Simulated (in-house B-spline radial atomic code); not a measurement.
**Db⁴⁺: a fraction of an electron removed from 6d**

How does the HSE06 energy of Db⁴⁺ change when part of an electron is removed from 6d?

Method: non-relativistic HSE06, spin-polarised, spherical fractional occupations, point nucleus, basis-set limit. Code: in-house B-spline radial atomic code version 1.

## Step 1: What is computed

```
element       : dubnium (Z = 105)
charge        : +4
electrons     : 101
configuration : [Rn] 5f14 6d1
Hamiltonian   : non-relativistic
nucleus       : point
```

Outer shells as boxes (Hund's rule):

[Rn] 5f14 6d1
```
[Rn] core
5f [↑↓][↑↓][↑↓][↑↓][↑↓][↑↓][↑↓]
6d [↑ ][  ][  ][  ][  ]
```

Where spins are not typed, each open shell is filled with up spins first.

## Step 2: The start, at fraction 0

Settings of the run:

```ini
Z = 105
electrons = 101.0
configuration = [Rn] 5f14 6d1
hamiltonian = nr
method = hse06
spin_polarised = True
```

The program writes no log. Results of the run, from its result record (rounded, main fields):

```text
status: converged
scf [iteration, energy, orbital gradient]:
  - [1, -35109.0098629, 1.48]
  - [2, -35110.6094338, 0.778]
  - [3, -35127.3569821, 0.0861]
  - [4, -35127.4578829, 0.0289]
  - [5, -35127.4710843, 0.00838]
  - [6, -35127.4721887, 0.00117]
  - [7, -35127.4722128, 0.0007]
  - [8, -35127.4722247, 4.76e-05]
  - [9, -35127.4722247, 2.67e-06]
  - [10, -35127.4722247, 3.17e-07]
energy [hartree]: {"total": -35127.4722247, "kinetic": 35121.37529, "nuclear": -83204.325837, "coulomb": 13495.5316627, "exact_exchange": -132.2482397, "xc": -407.805100751}
orbitals [hartree, bohr; first row names the columns]:
  - ["name", "occ", "eps", "<r>", "<r^2>", "<1/r>", "r_max", "density_at_nucleus", "spin_orbit_zeta"]
  - ["1s up", 1.0, -4866.4024, 0.014388, 0.00027647, 104.44, 0.0095583, 364640.0, "-"]
  - ["1s down", 1.0, -4866.4024, 0.014388, 0.00027647, 104.44, 0.0095583, 364640.0, "-"]
  - ["2s up", 1.0, -869.90009, 0.059917, 0.0042028, 24.912, 0.051518, 41444.0, "-"]
  - ["2s down", 1.0, -869.89857, 0.059917, 0.0042028, 24.912, 0.051518, 41444.0, "-"]
  - ["2p up", 3.0, -845.17676, 0.050459, 0.0030763, 24.956, 0.039817, "-", 116.34]
  - ["2p down", 3.0, -845.17547, 0.050459, 0.0030763, 24.956, 0.039817, "-", 116.34]
  - ["3s up", 1.0, -230.67967, 0.14764, 0.024811, 9.9304, 0.13807, 9837.4, "-"]
  - ["3s down", 1.0, -230.67925, 0.14764, 0.024811, 9.9304, 0.13807, 9837.5, "-"]
  - ["3p up", 3.0, -218.23661, 0.13959, 0.022497, 9.8996, 0.12903, "-", 27.045]
  - ["3p down", 3.0, -218.23625, 0.13959, 0.022497, 9.8996, 0.12903, "-", 27.045]
  - ["3d up", 5.0, -195.07227, 0.12033, 0.016817, 9.8636, 0.10003, "-", 4.6213]
  - ["3d down", 5.0, -195.07141, 0.12033, 0.016817, 9.8635, 0.10003, "-", 4.6212]
  - ["4s up", 1.0, -63.739241, 0.30752, 0.10624, 4.6235, 0.29589, 2796.2, "-"]
  - ["4s down", 1.0, -63.738493, 0.30752, 0.10624, 4.6235, 0.29589, 2796.2, "-"]
  - ["4p up", 3.0, -57.70755, 0.30502, 0.10524, 4.5537, 0.2916, "-", 7.4566]
  - ["4p down", 3.0, -57.706681, 0.30501, 0.10524, 4.5537, 0.2916, "-", 7.4566]
  - ["4d up", 5.0, -46.41746, 0.29714, 0.10114, 4.421, 0.27772, "-", 1.1841]
  - ["4d down", 5.0, -46.416108, 0.29714, 0.10114, 4.421, 0.27772, "-", 1.1841]
  - ["5s up", 1.0, -15.679093, 0.61372, 0.42018, 2.2264, 0.58827, 774.23, "-"]
  - ["5s down", 1.0, -15.677038, 0.61374, 0.4202, 2.2262, 0.58829, 774.08, "-"]
  - ["5p up", 3.0, -13.125186, 0.63237, 0.44802, 2.1396, 0.60009, "-", 1.9563]
  - ["5p down", 3.0, -13.123078, 0.63239, 0.44802, 2.1394, 0.60012, "-", 1.9558]
  - ["4f up", 7.0, -30.569245, 0.27674, 0.088282, 4.2263, 0.22981, "-", 0.27095]
  - ["4f down", 7.0, -30.568365, 0.27674, 0.08828, 4.2264, 0.22981, "-", 0.27096]
  - ["5d up", 5.0, -8.5389474, 0.68017, 0.5239, 1.9491, 0.627, "-", 0.26895]
  - ["5d down", 5.0, -8.536382, 0.68013, 0.52378, 1.949, 0.62706, "-", 0.2689]
  - ["6s up", 1.0, -3.4394941, 1.3538, 2.0377, 0.95054, 1.2415, 145.22, "-"]
  - ["6s down", 1.0, -3.4134597, 1.35, 2.0267, 0.95394, 1.2388, 146.66, "-"]
  - ["6p up", 3.0, -2.6581417, 1.4843, 2.459, 0.85997, 1.3384, "-", 0.31616]
  - ["6p down", 3.0, -2.6255863, 1.4802, 2.4462, 0.86321, 1.3348, "-", 0.3197]
  - ["5f up", 7.0, -2.8895718, 0.84152, 0.83257, 1.5442, 0.69717, "-", 0.039638]
  - ["5f down", 7.0, -2.8846081, 0.8395, 0.8278, 1.5469, 0.69702, "-", 0.039771]
  - ["6d up", 1.0, -1.4539085, 1.9255, 4.1852, 0.65155, 1.6603, "-", 0.027084]
sum_r [bohr^k]: {"-1": 792.4222, "1": 49.19159, "2": 46.8261}
density_at_nucleus [bohr^-3]: 839284.8
spin_density_at_nucleus [bohr^-3]: -1.39162
mass_velocity [hartree]: -10571.97
darwin [hartree]: 7371.387
```

It took 2.2 s on 1 thread, shared host.

## Step 3: 0.06 electron removed from 6d

Settings of the run:

```ini
Z = 105
electrons = 100.94
configuration = [Rn] 5f14 6d0.94
hamiltonian = nr
method = hse06
spin_polarised = True
```

Main fields:

```text
status: converged
iterations: 10
energy [hartree]: {"total": -35127.3842878, "kinetic": 35121.2896755, "nuclear": -83201.191594, "coulomb": 13492.5443698, "exact_exchange": -132.243992659, "xc": -407.782746424}
orbitals [hartree, bohr; first row names the columns]:
  - ["name", "occ", "eps", "<r>"]
  - ["1s up", 1.0, -4866.4323, 0.014388]
  - ["1s down", 1.0, -4866.4323, 0.014388]
  - ["2s up", 1.0, -869.93001, 0.059917]
  - ["2s down", 1.0, -869.92858, 0.059917]
  - ["2p up", 3.0, -845.20671, 0.050459]
  - ["2p down", 3.0, -845.20549, 0.050459]
  - ["3s up", 1.0, -230.70946, 0.14764]
  - ["3s down", 1.0, -230.70905, 0.14764]
  - ["3p up", 3.0, -218.26641, 0.13959]
  - ["3p down", 3.0, -218.26606, 0.13959]
  - ["3d up", 5.0, -195.10208, 0.12033]
  - ["3d down", 5.0, -195.10127, 0.12033]
  - ["4s up", 1.0, -63.768946, 0.30752]
  - ["4s down", 1.0, -63.768237, 0.30752]
  - ["4p up", 3.0, -57.737252, 0.30502]
  - ["4p down", 3.0, -57.736429, 0.30501]
  - ["4d up", 5.0, -46.447142, 0.29714]
  - ["4d down", 5.0, -46.445863, 0.29714]
  - ["5s up", 1.0, -15.708641, 0.61372]
  - ["5s down", 1.0, -15.706695, 0.61374]
  - ["5p up", 3.0, -13.154728, 0.63237]
  - ["5p down", 3.0, -13.152731, 0.63239]
  - ["4f up", 7.0, -30.598945, 0.27674]
  - ["4f down", 7.0, -30.598112, 0.27674]
  - ["5d up", 5.0, -8.568455, 0.68016]
  - ["5d down", 5.0, -8.5660239, 0.68012]
  - ["6s up", 1.0, -3.4670308, 1.353]
  - ["6s down", 1.0, -3.4424176, 1.3495]
  - ["6p up", 3.0, -2.6847308, 1.483]
  - ["6p down", 3.0, -2.6539767, 1.4792]
  - ["5f up", 7.0, -2.9188731, 0.84131]
  - ["5f down", 7.0, -2.9141729, 0.83941]
  - ["6d up", 0.94, -1.4773356, 1.9207]
sum_r [bohr^k]: {"-1": 792.3923, "1": 49.06099, "2": 46.51872}
energy_minus_base [hartree]: 0.087936949
```

Run time: 2 s. Hardware: 1 thread, shared host.

energy_minus_base is the energy less that of the reference run.

## Step 4: 0.19 electron removed from 6d

Settings of the run:

```ini
Z = 105
electrons = 100.81
configuration = [Rn] 5f14 6d0.81
hamiltonian = nr
method = hse06
spin_polarised = True
```

Main fields:

```text
status: converged
iterations: 10
energy [hartree]: {"total": -35127.1889176, "kinetic": 35121.0994572, "nuclear": -83194.3566501, "coulomb": 13486.0373652, "exact_exchange": -132.234964731, "xc": -407.734125165}
orbitals [hartree, bohr; first row names the columns]:
  - ["name", "occ", "eps", "<r>"]
  - ["1s up", 1.0, -4866.4975, 0.014388]
  - ["1s down", 1.0, -4866.4976, 0.014388]
  - ["2s up", 1.0, -869.99527, 0.059917]
  - ["2s down", 1.0, -869.99402, 0.059917]
  - ["2p up", 3.0, -845.27203, 0.050459]
  - ["2p down", 3.0, -845.27095, 0.050459]
  - ["3s up", 1.0, -230.77439, 0.14764]
  - ["3s down", 1.0, -230.77404, 0.14764]
  - ["3p up", 3.0, -218.33137, 0.13959]
  - ["3p down", 3.0, -218.33106, 0.13959]
  - ["3d up", 5.0, -195.16707, 0.12033]
  - ["3d down", 5.0, -195.16636, 0.12033]
  - ["4s up", 1.0, -63.833709, 0.30752]
  - ["4s down", 1.0, -63.833089, 0.30752]
  - ["4p up", 3.0, -57.802009, 0.30501]
  - ["4p down", 3.0, -57.801289, 0.30501]
  - ["4d up", 5.0, -46.511856, 0.29714]
  - ["4d down", 5.0, -46.510737, 0.29714]
  - ["5s up", 1.0, -15.773052, 0.61372]
  - ["5s down", 1.0, -15.771347, 0.61374]
  - ["5p up", 3.0, -13.219124, 0.63237]
  - ["5p down", 3.0, -13.217374, 0.63238]
  - ["4f up", 7.0, -30.663698, 0.27674]
  - ["4f down", 7.0, -30.662969, 0.27674]
  - ["5d up", 5.0, -8.632774, 0.68015]
  - ["5d down", 5.0, -8.6306422, 0.68012]
  - ["6s up", 1.0, -3.5269736, 1.3513]
  - ["6s down", 1.0, -3.505502, 1.3483]
  - ["6p up", 3.0, -2.7425998, 1.4801]
  - ["6p down", 3.0, -2.7158156, 1.4768]
  - ["5f up", 7.0, -2.9827305, 0.84085]
  - ["5f down", 7.0, -2.9786159, 0.8392]
  - ["6d up", 0.81, -1.528336, 1.9107]
sum_r [bohr^k]: {"-1": 792.3272, "1": 48.77996, "2": 45.86242}
energy_minus_base [hartree]: 0.283307181
```

Run time: 2 s. Hardware: 1 thread, shared host.

## Step 5: 0.33 electron removed from 6d

Settings of the run:

```ini
Z = 105
electrons = 100.67
configuration = [Rn] 5f14 6d0.67
hamiltonian = nr
method = hse06
spin_polarised = True
```

Main fields:

```text
status: converged
iterations: 10
energy [hartree]: {"total": -35126.9710797, "kinetic": 35120.8873178, "nuclear": -83186.9292931, "coulomb": 13478.9779191, "exact_exchange": -132.225518353, "xc": -407.68150509}
orbitals [hartree, bohr; first row names the columns]:
  - ["name", "occ", "eps", "<r>"]
  - ["1s up", 1.0, -4866.5685, 0.014388]
  - ["1s down", 1.0, -4866.5685, 0.014388]
  - ["2s up", 1.0, -870.06618, 0.059917]
  - ["2s down", 1.0, -870.06513, 0.059917]
  - ["2p up", 3.0, -845.343, 0.050459]
  - ["2p down", 3.0, -845.34209, 0.050459]
  - ["3s up", 1.0, -230.84494, 0.14764]
  - ["3s down", 1.0, -230.84465, 0.14764]
  - ["3p up", 3.0, -218.40194, 0.13959]
  - ["3p down", 3.0, -218.40169, 0.13959]
  - ["3d up", 5.0, -195.23769, 0.12033]
  - ["3d down", 5.0, -195.23709, 0.12033]
  - ["4s up", 1.0, -63.904063, 0.30752]
  - ["4s down", 1.0, -63.903541, 0.30752]
  - ["4p up", 3.0, -57.872355, 0.30501]
  - ["4p down", 3.0, -57.87175, 0.30501]
  - ["4d up", 5.0, -46.582155, 0.29714]
  - ["4d down", 5.0, -46.581215, 0.29714]
  - ["5s up", 1.0, -15.843005, 0.61372]
  - ["5s down", 1.0, -15.84157, 0.61374]
  - ["5p up", 3.0, -13.28906, 0.63237]
  - ["5p down", 3.0, -13.287587, 0.63238]
  - ["4f up", 7.0, -30.73404, 0.27674]
  - ["4f down", 7.0, -30.733427, 0.27674]
  - ["5d up", 5.0, -8.7026223, 0.68015]
  - ["5d down", 5.0, -8.7008258, 0.68012]
  - ["6s up", 1.0, -3.5919486, 1.3495]
  - ["6s down", 1.0, -3.573952, 1.347]
  - ["6p up", 3.0, -2.805311, 1.477]
  - ["6p down", 3.0, -2.7829009, 1.4743]
  - ["5f up", 7.0, -3.0520592, 0.84035]
  - ["5f down", 7.0, -3.0485977, 0.83897]
  - ["6d up", 0.67, -1.5836224, 1.9001]
sum_r [bohr^k]: {"-1": 792.2565, "1": 48.48018, "2": 45.16986}
energy_minus_base [hartree]: 0.501145027
```

It took 1.9 s on 1 thread, shared host.

## Step 6: 0.45 electron removed from 6d

Settings of the run:

```ini
Z = 105
electrons = 100.55
configuration = [Rn] 5f14 6d0.55
hamiltonian = nr
method = hse06
spin_polarised = True
```

Main fields:

```text
status: converged
iterations: 10
energy [hartree]: {"total": -35126.7781816, "kinetic": 35120.6994273, "nuclear": -83180.5087804, "coulomb": 13472.885036, "exact_exchange": -132.217658728, "xc": -407.636205667}
orbitals [hartree, bohr; first row names the columns]:
  - ["name", "occ", "eps", "<r>"]
  - ["1s up", 1.0, -4866.6298, 0.014388]
  - ["1s down", 1.0, -4866.6298, 0.014388]
  - ["2s up", 1.0, -870.12748, 0.059917]
  - ["2s down", 1.0, -870.1266, 0.059917]
  - ["2p up", 3.0, -845.40434, 0.050459]
  - ["2p down", 3.0, -845.40359, 0.050459]
  - ["3s up", 1.0, -230.90592, 0.14764]
  - ["3s down", 1.0, -230.90567, 0.14764]
  - ["3p up", 3.0, -218.46294, 0.13959]
  - ["3p down", 3.0, -218.46273, 0.13959]
  - ["3d up", 5.0, -195.29872, 0.12033]
  - ["3d down", 5.0, -195.29822, 0.12033]
  - ["4s up", 1.0, -63.96486, 0.30752]
  - ["4s down", 1.0, -63.964426, 0.30752]
  - ["4p up", 3.0, -57.933146, 0.30501]
  - ["4p down", 3.0, -57.932642, 0.30501]
  - ["4d up", 5.0, -46.642905, 0.29714]
  - ["4d down", 5.0, -46.642123, 0.29714]
  - ["5s up", 1.0, -15.903442, 0.61372]
  - ["5s down", 1.0, -15.902247, 0.61373]
  - ["5p up", 3.0, -13.349482, 0.63237]
  - ["5p down", 3.0, -13.348254, 0.63237]
  - ["4f up", 7.0, -30.794828, 0.27674]
  - ["4f down", 7.0, -30.794318, 0.27673]
  - ["5d up", 5.0, -8.7629641, 0.68014]
  - ["5d down", 5.0, -8.7614657, 0.68011]
  - ["6s up", 1.0, -3.6479785, 1.3479]
  - ["6s down", 1.0, -3.6330401, 1.3459]
  - ["6p up", 3.0, -2.8593757, 1.4744]
  - ["6p down", 3.0, -2.8408004, 1.4721]
  - ["5f up", 7.0, -3.1119365, 0.83991]
  - ["5f down", 7.0, -3.1090539, 0.83877]
  - ["6d up", 0.55, -1.631298, 1.8912]
sum_r [bohr^k]: {"-1": 792.1953, "1": 48.2255, "2": 44.58746}
energy_minus_base [hartree]: 0.694043183
```

Run time: 1.8 s. Hardware: 1 thread, shared host.

## Step 7: 0.5 electron removed from 6d

Settings of the run:

```ini
Z = 105
electrons = 100.5
configuration = [Rn] 5f14 6d0.5
hamiltonian = nr
method = hse06
spin_polarised = True
```

Main fields:

```text
status: converged
iterations: 10
energy [hartree]: {"total": -35126.6961183, "kinetic": 35120.6194739, "nuclear": -83177.8189437, "coulomb": 13470.3350859, "exact_exchange": -132.214450458, "xc": -407.617283876}
orbitals [hartree, bohr; first row names the columns]:
  - ["name", "occ", "eps", "<r>"]
  - ["1s up", 1.0, -4866.6555, 0.014388]
  - ["1s down", 1.0, -4866.6555, 0.014388]
  - ["2s up", 1.0, -870.15316, 0.059917]
  - ["2s down", 1.0, -870.15235, 0.059917]
  - ["2p up", 3.0, -845.43004, 0.050459]
  - ["2p down", 3.0, -845.42936, 0.050459]
  - ["3s up", 1.0, -230.93146, 0.14764]
  - ["3s down", 1.0, -230.93123, 0.14764]
  - ["3p up", 3.0, -218.48849, 0.13959]
  - ["3p down", 3.0, -218.4883, 0.13959]
  - ["3d up", 5.0, -195.32428, 0.12033]
  - ["3d down", 5.0, -195.32383, 0.12033]
  - ["4s up", 1.0, -63.990326, 0.30752]
  - ["4s down", 1.0, -63.989929, 0.30752]
  - ["4p up", 3.0, -57.958609, 0.30501]
  - ["4p down", 3.0, -57.958148, 0.30501]
  - ["4d up", 5.0, -46.66835, 0.29714]
  - ["4d down", 5.0, -46.667636, 0.29714]
  - ["5s up", 1.0, -15.928753, 0.61372]
  - ["5s down", 1.0, -15.92766, 0.61373]
  - ["5p up", 3.0, -13.374785, 0.63237]
  - ["5p down", 3.0, -13.373662, 0.63237]
  - ["4f up", 7.0, -30.82029, 0.27674]
  - ["4f down", 7.0, -30.819823, 0.27673]
  - ["5d up", 5.0, -8.7882334, 0.68013]
  - ["5d down", 5.0, -8.7868622, 0.68011]
  - ["6s up", 1.0, -3.6714149, 1.3473]
  - ["6s down", 1.0, -3.6577715, 1.3454]
  - ["6p up", 3.0, -2.8819869, 1.4733]
  - ["6p down", 3.0, -2.8650316, 1.4712]
  - ["5f up", 7.0, -3.1370071, 0.83972]
  - ["5f down", 7.0, -3.1343709, 0.83869]
  - ["6d up", 0.5, -1.6512392, 1.8875]
sum_r [bohr^k]: {"-1": 792.1697, "1": 48.11999, "2": 44.34775}
energy_minus_base [hartree]: 0.776106426
```

Run time: 1.8 s. Hardware: 1 thread, shared host.

## Step 8: 0.54 electron removed from 6d

Settings of the run:

```ini
Z = 105
electrons = 100.46
configuration = [Rn] 5f14 6d0.46
hamiltonian = nr
method = hse06
spin_polarised = True
```

Main fields:

```text
status: converged
iterations: 10
energy [hartree]: {"total": -35126.6297492, "kinetic": 35120.5548054, "nuclear": -83175.6609307, "coulomb": 13468.2904155, "exact_exchange": -132.211912627, "xc": -407.602126744}
orbitals [hartree, bohr; first row names the columns]:
  - ["name", "occ", "eps", "<r>"]
  - ["1s up", 1.0, -4866.6761, 0.014388]
  - ["1s down", 1.0, -4866.6761, 0.014388]
  - ["2s up", 1.0, -870.17376, 0.059917]
  - ["2s down", 1.0, -870.17302, 0.059917]
  - ["2p up", 3.0, -845.45066, 0.050459]
  - ["2p down", 3.0, -845.45003, 0.050459]
  - ["3s up", 1.0, -230.95195, 0.14764]
  - ["3s down", 1.0, -230.95174, 0.14764]
  - ["3p up", 3.0, -218.50899, 0.13959]
  - ["3p down", 3.0, -218.50881, 0.13959]
  - ["3d up", 5.0, -195.34479, 0.12033]
  - ["3d down", 5.0, -195.34438, 0.12033]
  - ["4s up", 1.0, -64.010754, 0.30752]
  - ["4s down", 1.0, -64.010387, 0.30752]
  - ["4p up", 3.0, -57.979035, 0.30501]
  - ["4p down", 3.0, -57.978609, 0.30501]
  - ["4d up", 5.0, -46.688762, 0.29714]
  - ["4d down", 5.0, -46.688102, 0.29714]
  - ["5s up", 1.0, -15.949055, 0.61372]
  - ["5s down", 1.0, -15.948045, 0.61373]
  - ["5p up", 3.0, -13.395082, 0.63237]
  - ["5p down", 3.0, -13.394043, 0.63237]
  - ["4f up", 7.0, -30.840715, 0.27674]
  - ["4f down", 7.0, -30.840284, 0.27673]
  - ["5d up", 5.0, -8.8085021, 0.68013]
  - ["5d down", 5.0, -8.807234, 0.68011]
  - ["6s up", 1.0, -3.6902018, 1.3468]
  - ["6s down", 1.0, -3.6776034, 1.345]
  - ["6p up", 3.0, -2.9001108, 1.4724]
  - ["6p down", 3.0, -2.8844612, 1.4705]
  - ["5f up", 7.0, -3.1571146, 0.83957]
  - ["5f down", 7.0, -3.1546777, 0.83862]
  - ["6d up", 0.46, -1.6672235, 1.8846]
sum_r [bohr^k]: {"-1": 792.1492, "1": 48.03583, "2": 44.1572}
energy_minus_base [hartree]: 0.842475583
```

It took 1.8 s on 1 thread, shared host.

## Step 9: 0.66 electron removed from 6d

Settings of the run:

```ini
Z = 105
electrons = 100.34
configuration = [Rn] 5f14 6d0.34
hamiltonian = nr
method = hse06
spin_polarised = True
```

Main fields:

```text
status: converged
iterations: 10
energy [hartree]: {"total": -35126.4267979, "kinetic": 35120.3570235, "nuclear": -83169.15435, "coulomb": 13462.1315409, "exact_exchange": -132.204455667, "xc": -407.556556585}
orbitals [hartree, bohr; first row names the columns]:
  - ["name", "occ", "eps", "<r>"]
  - ["1s up", 1.0, -4866.7382, 0.014388]
  - ["1s down", 1.0, -4866.7382, 0.014388]
  - ["2s up", 1.0, -870.23587, 0.059917]
  - ["2s down", 1.0, -870.23531, 0.059917]
  - ["2p up", 3.0, -845.51283, 0.050459]
  - ["2p down", 3.0, -845.51236, 0.050459]
  - ["3s up", 1.0, -231.01372, 0.14764]
  - ["3s down", 1.0, -231.01356, 0.14764]
  - ["3p up", 3.0, -218.57079, 0.13959]
  - ["3p down", 3.0, -218.57065, 0.13959]
  - ["3d up", 5.0, -195.40663, 0.12033]
  - ["3d down", 5.0, -195.40631, 0.12033]
  - ["4s up", 1.0, -64.072335, 0.30752]
  - ["4s down", 1.0, -64.07206, 0.30752]
  - ["4p up", 3.0, -58.040608, 0.30501]
  - ["4p down", 3.0, -58.04029, 0.30501]
  - ["4d up", 5.0, -46.750293, 0.29714]
  - ["4d down", 5.0, -46.749799, 0.29714]
  - ["5s up", 1.0, -16.010247, 0.61372]
  - ["5s down", 1.0, -16.009489, 0.61373]
  - ["5p up", 3.0, -13.456256, 0.63236]
  - ["5p down", 3.0, -13.455477, 0.63237]
  - ["4f up", 7.0, -30.902287, 0.27673]
  - ["4f down", 7.0, -30.901964, 0.27673]
  - ["5d up", 5.0, -8.8695897, 0.68012]
  - ["5d down", 5.0, -8.8686376, 0.6801]
  - ["6s up", 1.0, -3.7467612, 1.3452]
  - ["6s down", 1.0, -3.7373457, 1.3439]
  - ["6p up", 3.0, -2.9546665, 1.4697]
  - ["6p down", 3.0, -2.9429856, 1.4683]
  - ["5f up", 7.0, -3.2177069, 0.83912]
  - ["5f down", 7.0, -3.2158799, 0.83841]
  - ["6d up", 0.34, -1.7153378, 1.8759]
sum_r [bohr^k]: {"-1": 792.0872, "1": 47.78468, "2": 43.59195}
energy_minus_base [hartree]: 1.04542687
```

Wall time 1.9 s (1 thread, shared host).

[end of part 1 of 2]
